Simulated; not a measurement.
# C2H6FMgN: a spread of methods and bases

How do the results and run time of C2H6FMgN respond when the settings are drawn wide?

Method: the settings change from run to run; program: unnamed code, Gaussian basis.

## Step 1: The geometry

The geometry comes from an earlier relaxation with PBE0-D4 in a triple-zeta def2 set; it is a stationary point, not always the lowest conformer.

SMILES `C[N](C)[Mg][F]`, 11 atoms, charge 0, spin multiplicity 1.

Atoms are counted from 1 here; the program's logs count them from 0.

Bond lengths: C1–N2 1.440 Å, C1–H6 1.103 Å, C1–H7 1.103 Å, C1–H8 1.096 Å, N2–C3 1.440 Å, N2–Mg4 1.887 Å, C3–H9 1.103 Å, C3–H10 1.096 Å, C3–H11 1.103 Å, Mg4–F5 1.755 Å. Angles: N2–C1–H6 112.3°, N2–C1–H7 112.2°, N2–C1–H8 111.7°, H6–C1–H7 106.5°, H6–C1–H8 106.9°, H7–C1–H8 106.9°, C1–N2–C3 110.7°, C1–N2–Mg4 124.7°, C3–N2–Mg4 124.6°, N2–C3–H9 112.3°, N2–C3–H10 111.7°, N2–C3–H11 112.2°, H9–C3–H10 106.9°, H9–C3–H11 106.5°, H10–C3–H11 106.9°, N2–Mg4–F5 180.0°.

## Step 2: B97M-V/def2-mTZVPP

Options: unrestricted orbitals, relativity set to none, high accuracy, the search for lower states set to full.

Contents of in.yaml:

```yaml
crystal:
  periodic: [false, false, false]
  atoms:
    - {symbol: C, position_ang: [-1.025951, -0.508699, 0.665732]}
    - {symbol: N, position_ang: [-0.039018, 0.153046, -0.147147]}
    - {symbol: C, position_ang: [1.276976, -0.358629, 0.134144]}
    - {symbol: Mg, position_ang: [-0.416907, 1.508245, -1.404432]}
    - {symbol: F, position_ang: [-0.767890, 2.767820, -2.574333]}
    - {symbol: H, position_ang: [-0.841672, -0.368323, 1.744447]}
    - {symbol: H, position_ang: [-1.048980, -1.597797, 0.490871]}
    - {symbol: H, position_ang: [-2.035434, -0.132991, 0.464074]}
    - {symbol: H, position_ang: [1.566393, -0.211363, 1.188580]}
    - {symbol: H, position_ang: [2.042291, 0.132710, -0.477231]}
    - {symbol: H, position_ang: [1.355389, -1.441120, -0.064107]}
basis:
  gaussian: {orbitals: def2-mTZVPP}
magnetization: {spin_polarized: true, initial_magnetization: 0}
hamiltonian: {xc: {name: B97M-V}, pseudopotentials: {relativity: none}}
accuracy: high
scf: {lower_state_search: full}
```

The run is started by

```
> dft run in.yaml --threads 4 --pin off --events-out ev --progress --plain --max-ram 10444MiB
```

The log of the run:

```text
Functional definition: B97M-V
  name "B97M-V"
  cite "Mardirossian & Head-Gordon, J. Chem. Phys. 142, 074111 (2015) doi:10.1063/1.4907719"
  cite "Becke, J. Chem. Phys. 107, 8554 (1997) doi:10.1063/1.475007"
  cite "Vydrov & Van Voorhis, J. Chem. Phys. 133, 244103 (2010) doi:10.1063/1.3521275"
  # Of w^i u^j: cxij and so on, Table III.
  parameter cx00 = 1.000
  parameter cx01 = 1.308
  parameter cx02 = 1.901
  parameter cx10 = 0.416
  parameter cx11 = 3.070
  parameter css00 = 1.000
  parameter css02 = -1.855
  parameter css10 = -5.668
  parameter css32 = -20.497
  parameter css42 = -20.364
  parameter cos00 = 1.000
  parameter cos01 = 1.573
  parameter cos03 = -6.298
  parameter cos10 = 2.535
  parameter cos32 = -6.427
  parameter b = 6.0
  parameter c = 0.01
  gx(w, u) = cx00 + cx01*u + cx02*u^2 + (cx10 + cx11*u)*w
  gss(w, u) = css00 + css02*u^2 + css10*w + (css32*w^3 + css42*w^4)*u^2
  gos(w, u) = cos00 + cos01*u + cos03*u^3 + cos10*w + cos32*w^3*u^2
  exchange = spin_sum(e_x_unif_s*gx(b97_w, b97_u_x))
  correlation = spin_sum(e_c_pw_mod_same_spin*gss(b97_w, b97_u_same))
      + integral(e_c_pw_mod_opposite_spin*gos(b97_w_opposite, b97_u_opposite)) + vv10(b, c)
2822 factors; integrals over basis functions are off by at most 2.7e-8 eV
mean field evaluation 1: about -11809.5134 eV, gradient 6.0e1 eV
mean field evaluation 2: about -11809.5152 eV, gradient 6.0e1 eV
mean field evaluation 4: about -11822.9626 eV, gradient 1.9e1 eV
mean field evaluation 8: about -11824.5541 eV, gradient 2.0e-1 eV
mean field evaluation 16: about -11824.5563 eV, gradient 1.2e-5 eV
mean field evaluation 32: about -11807.3634 eV, gradient 3.9e1 eV
mean field -11824.55633373 eV, -434.5444302923 hartree, gradient 3.9e-8 eV, S^2 0.000000; 1 other end points of the search recorded, 0 dependent functions left out
reference -11824.55634130 eV, -434.5444305705 hartree; 23, 23 occupied and 107, 107 virtual orbitals, 2822 factors
Total energy: -11824.55634130 eV, -434.5444305705 hartree
```

Run time: 24 s. Hardware: 4 threads of Intel Xeon Platinum 8488C, shared host; peak memory 1.4 GiB.

⟨S²⟩ 0.000.

## Step 3: r2SCAN50/def2-mTZVPP

Options: atoms shaken by 0.08 Å, a point charge of 2.00 e beside it, D3(BJ) dispersion, relativity set to none, the search for lower states set to off.

Contents of in.yaml:

```yaml
crystal:
  periodic: [false, false, false]
  atoms:
    - {symbol: C, position_ang: [-1.055702, -0.644423, 0.535442]}
    - {symbol: N, position_ang: [-0.147124, 0.142676, -0.090079]}
    - {symbol: C, position_ang: [1.303475, -0.347741, 0.097725]}
    - {symbol: Mg, position_ang: [-0.336770, 1.496671, -1.435148]}
    - {symbol: F, position_ang: [-0.780471, 2.718121, -2.354460]}
    - {symbol: H, position_ang: [-0.909246, -0.562128, 1.622375]}
    - {symbol: H, position_ang: [-0.976149, -1.582555, 0.568410]}
    - {symbol: H, position_ang: [-2.135925, -0.182123, 0.475220]}
    - {symbol: H, position_ang: [1.704587, -0.289015, 1.051662]}
    - {symbol: H, position_ang: [2.151310, 0.266058, -0.385066]}
    - {symbol: H, position_ang: [1.420226, -1.445905, -0.121092]}
basis:
  gaussian: {orbitals: def2-mTZVPP, point_charges: [{charge: 2.00, position_ang: [5.394, 0.695, 0.932]}]}
hamiltonian: {xc: {name: r2SCAN50}, dispersion: d3bj, pseudopotentials: {relativity: none}}
scf: {lower_state_search: off}
```

The command is unchanged.

The log of the run:

```text
Warning: the engine holds no damping parameters fitted to this dispersion correction and functional, so the run takes those fitted to r2scan50 beside the three-body term, which d3bj leaves out (hamiltonian.dispersion, under Limitations)
Functional definition: r2SCAN50
  name "r2SCAN50"
  cite "Bursch, Neugebauer, Ehlert & Grimme, J. Chem. Phys. 156, 134105 (2022) doi:10.1063/5.0086040"
  cite "Furness, Kaplan, Ning, Perdew & Sun, J. Phys. Chem. Lett. 11, 8208 (2020) doi:10.1021/acs.jpclett.0c02405"
  cite "Furness, Kaplan, Ning, Perdew & Sun, J. Phys. Chem. Lett. 11, 9248 (2020) doi:10.1021/acs.jpclett.0c03077"
  parent r2scan
  parameter a = 0.5
  parameter k0 = 0.174
  parameter k1 = 0.065
  parameter a1 = 4.9479
  exchange = (1 - a)*r2scan_x(k0 = k0, k1 = k1, a1 = a1) + a*exact_x
  correlation = r2scan_c
these checks for a lower state are left out or cut short: stability, starts, cluster_reference, orbital_swaps, neighbouring_geometries, increment
1371 factors; their error is unknown
mean field evaluation 1: about -11811.2414 eV, gradient 6.4e1 eV
mean field evaluation 2: about -11809.3801 eV, gradient 7.3e1 eV
mean field evaluation 4: about -11819.0842 eV, gradient 2.8e0 eV
mean field evaluation 8: about -11819.1020 eV, gradient 2.8e-2 eV
mean field evaluation 16: about -11819.2769 eV, gradient 4.4e-5 eV
mean field -11819.27686057 eV, -434.3504132323 hartree, gradient 3.4e-6 eV, S^2 0.000000; 0 other end points of the search recorded, 0 dependent functions left out
reference -11819.27686806 eV, -434.3504135076 hartree; 23, 23 occupied and 107, 107 virtual orbitals, 1371 factors
Total energy: -11819.34885555 eV, -434.3530589992 hartree
Checks for a lower state left out: stability, starts, cluster_reference, orbital_swaps, neighbouring_geometries, increment
```

Wall time 1.1 s (4 threads of Intel Xeon Platinum 8488C, shared host).

## Step 4: r2SCAN50/def2-SVPD

Set apart from the defaults: multiplicity 3, restricted open-shell orbitals, atoms shaken by 0.08 Å, density fitting with def2-universal-jkfit, D3(BJ) with three-body dispersion, the search for lower states set to light.

Contents of in.yaml:

```yaml
crystal:
  periodic: [false, false, false]
  atoms:
    - {symbol: C, position_ang: [-0.932778, -0.424523, 0.634191]}
    - {symbol: N, position_ang: [-0.016783, 0.168926, -0.122418]}
    - {symbol: C, position_ang: [1.406621, -0.268475, 0.216511]}
    - {symbol: Mg, position_ang: [-0.432422, 1.510828, -1.451401]}
    - {symbol: F, position_ang: [-0.663466, 2.692768, -2.535937]}
    - {symbol: H, position_ang: [-0.880753, -0.402672, 1.902502]}
    - {symbol: H, position_ang: [-1.108948, -1.606090, 0.407191]}
    - {symbol: H, position_ang: [-1.945259, -0.183106, 0.347861]}
    - {symbol: H, position_ang: [1.497417, -0.324720, 1.136636]}
    - {symbol: H, position_ang: [2.080148, 0.146611, -0.588880]}
    - {symbol: H, position_ang: [1.512187, -1.314880, -0.051461]}
basis:
  gaussian: {orbitals: def2-SVPD, fitting: {mean_field: def2-universal-jkfit}}
magnetization: {spin_polarized: false, initial_magnetization: 2}
hamiltonian: {xc: {name: r2SCAN50}, dispersion: d3bjatm}
scf: {lower_state_search: light}
```

Same command.

The log of the run:

```text
Functional definition: r2SCAN50
  name "r2SCAN50"
  cite "Bursch, Neugebauer, Ehlert & Grimme, J. Chem. Phys. 156, 134105 (2022) doi:10.1063/5.0086040"
  cite "Furness, Kaplan, Ning, Perdew & Sun, J. Phys. Chem. Lett. 11, 8208 (2020) doi:10.1021/acs.jpclett.0c02405"
  cite "Furness, Kaplan, Ning, Perdew & Sun, J. Phys. Chem. Lett. 11, 9248 (2020) doi:10.1021/acs.jpclett.0c03077"
  parent r2scan
  parameter a = 0.5
  parameter k0 = 0.174
  parameter k1 = 0.065
  parameter a1 = 4.9479
  exchange = (1 - a)*r2scan_x(k0 = k0, k1 = k1, a1 = a1) + a*exact_x
  correlation = r2scan_c
524 factors; integrals over basis functions are off by at most 3.4e-1 eV
mean field evaluation 1: about -11802.2465 eV, gradient 4.9e1 eV
mean field evaluation 2: about -11802.2468 eV, gradient 4.9e1 eV
mean field evaluation 4: about -11807.4441 eV, gradient 6.1e0 eV
mean field evaluation 8: about -11807.5526 eV, gradient 1.8e-1 eV
mean field evaluation 16: about -11807.5528 eV, gradient 4.7e-4 eV
mean field -11807.55283335 eV, -433.9195631787 hartree, gradient 7.8e-5 eV, S^2 2.000000; 2 other end points of the search recorded, 0 dependent functions left out
reference -11807.55284985 eV, -433.9195637853 hartree; 24, 22 occupied and 128, 130 virtual orbitals, 524 factors
Total energy: -11807.62467940 eV, -433.9222034725 hartree
```

Wall time 4.2 s (4 threads of Intel Xeon Platinum 8488C, shared host).

## Step 5: PBE/cc-pVDZ

This run has multiplicity 3, atoms shaken by 0.03 Å, D3(BJ) with three-body dispersion.

Contents of in.yaml:

```yaml
crystal:
  periodic: [false, false, false]
  atoms:
    - {symbol: C, position_ang: [-0.954527, -0.498757, 0.683112]}
    - {symbol: N, position_ang: [-0.032040, 0.113961, -0.131432]}
    - {symbol: C, position_ang: [1.226123, -0.364275, 0.138553]}
    - {symbol: Mg, position_ang: [-0.436973, 1.535093, -1.411626]}
    - {symbol: F, position_ang: [-0.757257, 2.804587, -2.585188]}
    - {symbol: H, position_ang: [-0.877381, -0.387352, 1.746512]}
    - {symbol: H, position_ang: [-1.037419, -1.593469, 0.480932]}
    - {symbol: H, position_ang: [-2.034006, -0.148202, 0.450784]}
    - {symbol: H, position_ang: [1.582361, -0.187010, 1.200096]}
    - {symbol: H, position_ang: [2.045605, 0.113554, -0.435001]}
    - {symbol: H, position_ang: [1.334920, -1.453285, -0.046154]}
basis:
  gaussian: {orbitals: cc-pVDZ}
magnetization: {spin_polarized: true, initial_magnetization: 2}
hamiltonian: {xc: {name: PBE}, dispersion: d3bjatm}
output: {forces: true}
```

Launched as before.

The log of the run:

```text
Functional definition: PBE
  name "PBE"
  cite "Perdew, Burke & Ernzerhof, Phys. Rev. Lett. 77, 3865 (1996) doi:10.1103/PhysRevLett.77.3865"
  parent pbe
  parameter kappa = 0.804
  parameter beta = 0.06672455060314922
  exchange = pbe_x(kappa = kappa, mu = beta*pi^2/3)
  correlation = pbe_c(beta = beta)
1300 factors; their error is unknown
mean field evaluation 1: about -11800.7566 eV, gradient 4.8e1 eV
mean field evaluation 2: about -11664.4616 eV, gradient 1.6e2 eV
mean field evaluation 4: about -11810.4971 eV, gradient 1.3e1 eV
mean field evaluation 8: about -11811.1103 eV, gradient 3.2e-1 eV
mean field evaluation 16: about -11811.0536 eV, gradient 1.5e-3 eV
mean field evaluation 32: about -11798.2614 eV, gradient 3.6e1 eV
mean field -11811.05355869 eV, -434.0482124623 hartree, gradient 2.0e-5 eV, S^2 2.003640; 6 other end points of the search recorded, 0 dependent functions left out
the calculation of the forces begins
reference -11811.05361592 eV, -434.0482145652 hartree; 24, 22 occupied and 80, 82 virtual orbitals, 1300 factors
Total energy: -11811.25388619 eV, -434.0555743621 hartree
Atom 0 at    -0.954527    -0.498757     0.683112 Å, force    -4.463257    -0.847920    -0.719051 eV/Å
Atom 1 at    -0.032040     0.113961    -0.131432 Å, force     0.346863    -0.471467     0.807609 eV/Å
Atom 2 at     1.226123    -0.364275     0.138553 Å, force     3.456880    -0.220618     0.556764 eV/Å
Atom 3 at    -0.436973     1.535093    -1.411626 Å, force    -0.418899     1.146247    -1.023741 eV/Å
Atom 4 at    -0.757257     2.804587    -2.585188 Å, force    -0.127346     0.597633    -0.570712 eV/Å
Atom 5 at    -0.877381    -0.387352     1.746512 Å, force     0.725154     0.222504     1.390973 eV/Å
Atom 6 at    -1.037419    -1.593469     0.480932 Å, force     0.348142    -0.158269     0.080813 eV/Å
Atom 7 at    -2.034006    -0.148202     0.450784 Å, force     1.066045    -0.002483     0.047389 eV/Å
Atom 8 at     1.582361    -0.187010     1.200096 Å, force    -0.560913    -0.261497    -0.168512 eV/Å
Atom 9 at     2.045605     0.113554    -0.435001 Å, force    -0.201414     0.264788    -0.531183 eV/Å
Atom 10 at     1.334920    -1.453285    -0.046154 Å, force    -0.171254    -0.268918     0.129651 eV/Å
Dipole moment:     0.382483    -1.264271     1.149362 e Å
```

Run time: 3.3 s. Hardware: 4 threads of Intel Xeon Platinum 8488C, shared host.

Largest force 4.600 eV/Å, dipole 8.41 D, ⟨S²⟩ 2.004.

[end of part 1 of 2]
